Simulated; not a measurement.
**MoRu: the effect of functional**

The system is MoRu.

```
Ru Mo
1.0
     2.75877    0.00000    0.00000
    -1.37939    2.38917    0.00000
     0.00000    0.00000    4.43375
Ru Mo
1 1
Direct
  0.33333 0.66667 0.50000
  0.66667 0.33333 0.00000
```

The cell comes from a database or a generator and needn't be the stable form of this composition.

The cell isn't the ideal one: volume scaled by 0.98.

Alike in all runs:

| Item | Value |
| --- | --- |
| Program | unnamed code |
| Task | single point |
| Potentials or basis | all-electron LAPW, scalar-relativistic |
| Basis error allowed | 0.001 eV/atom |
| k mesh | 11 × 11 × 6 |
| Occupations | fermi-dirac, width 0.05 eV |
| Spin | no spin polarisation |

| functional | cutoff | pressure (GPa) |
| --- | --- | --- |
| LDA | 257 eV (chosen from the basis error) | -11.2 |
| PBEsol | 257 eV (chosen from the basis error) | ? |
| r2SCAN | 258 eV (chosen from the basis error) | -1.5 |

What does the run with functional PBEsol give?

Pressure -6.0 GPa.

Wall-clock times with 2 atoms in the input: LDA single point, 32 s; PBEsol single point, 38 s; r2SCAN single point, 45 s. They ran on one thread of Intel Xeon Platinum 8259CL (Skylake/Cascade Lake). This isn't a like-for-like benchmark. The hosts were shared with other jobs. The program was a development build.
